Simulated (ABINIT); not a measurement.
MgSi, 2 atoms in the cell. It takes space group P4/mmm (No. 123, tetragonal). The conventional cell has a = 2.908 Å, b = 2.908 Å, c = 4.103 Å, α = 90.00°, β = 90.00°, γ = 90.00°. Around Si (site symmetry 4/mmm) lie 8 Mg at 2.90 Å and 4 Si at 2.91 Å. Around Mg (site symmetry 4/mmm) lie 8 Si at 2.90 Å and 4 Mg at 2.91 Å. The cell comes from a database or a generator and needn't be the stable form of this composition.

* Program: ABINIT 10.8.3 (patched build)
* Task: phonons
* Functional: PBE
* Potentials or basis: JTH PAW PBE v2.0
* Cutoff: 381 eV
* k mesh: 12 × 12 × 8, shifted
* Occupations: cold (ABINIT), width 0.2 eV
* Spin: no spin polarisation
* Stop of the response cycle (tolvrs): 1e-09
* Acoustic sum rule (asr): 1
* Fine-grid cutoff: 761.919 eV

Potentials or basis: JTH PAW PBE v2.0.

Launch:

```sh
$ abinit run.abi > log 2>&1
$ mrgddb < mrgddb.in > mrgddb.log 2>&1
$ anaddb anaddb.abi > anaddb.log 2>&1
```

Hardware: 1 thread of Intel(R) Xeon(R) 6975P-C (Granite Rapids), on a shared host.

**Question.** How long does it take, and how much memory?

**Answer.** It took 2.3 min on 1 thread of Intel(R) Xeon(R) 6975P-C (Granite Rapids), with other jobs on the host, peak memory 0.33 GiB. Counts: scf iterations 81, mpi ranks 1, k points 84, bands 15, plane waves 602.
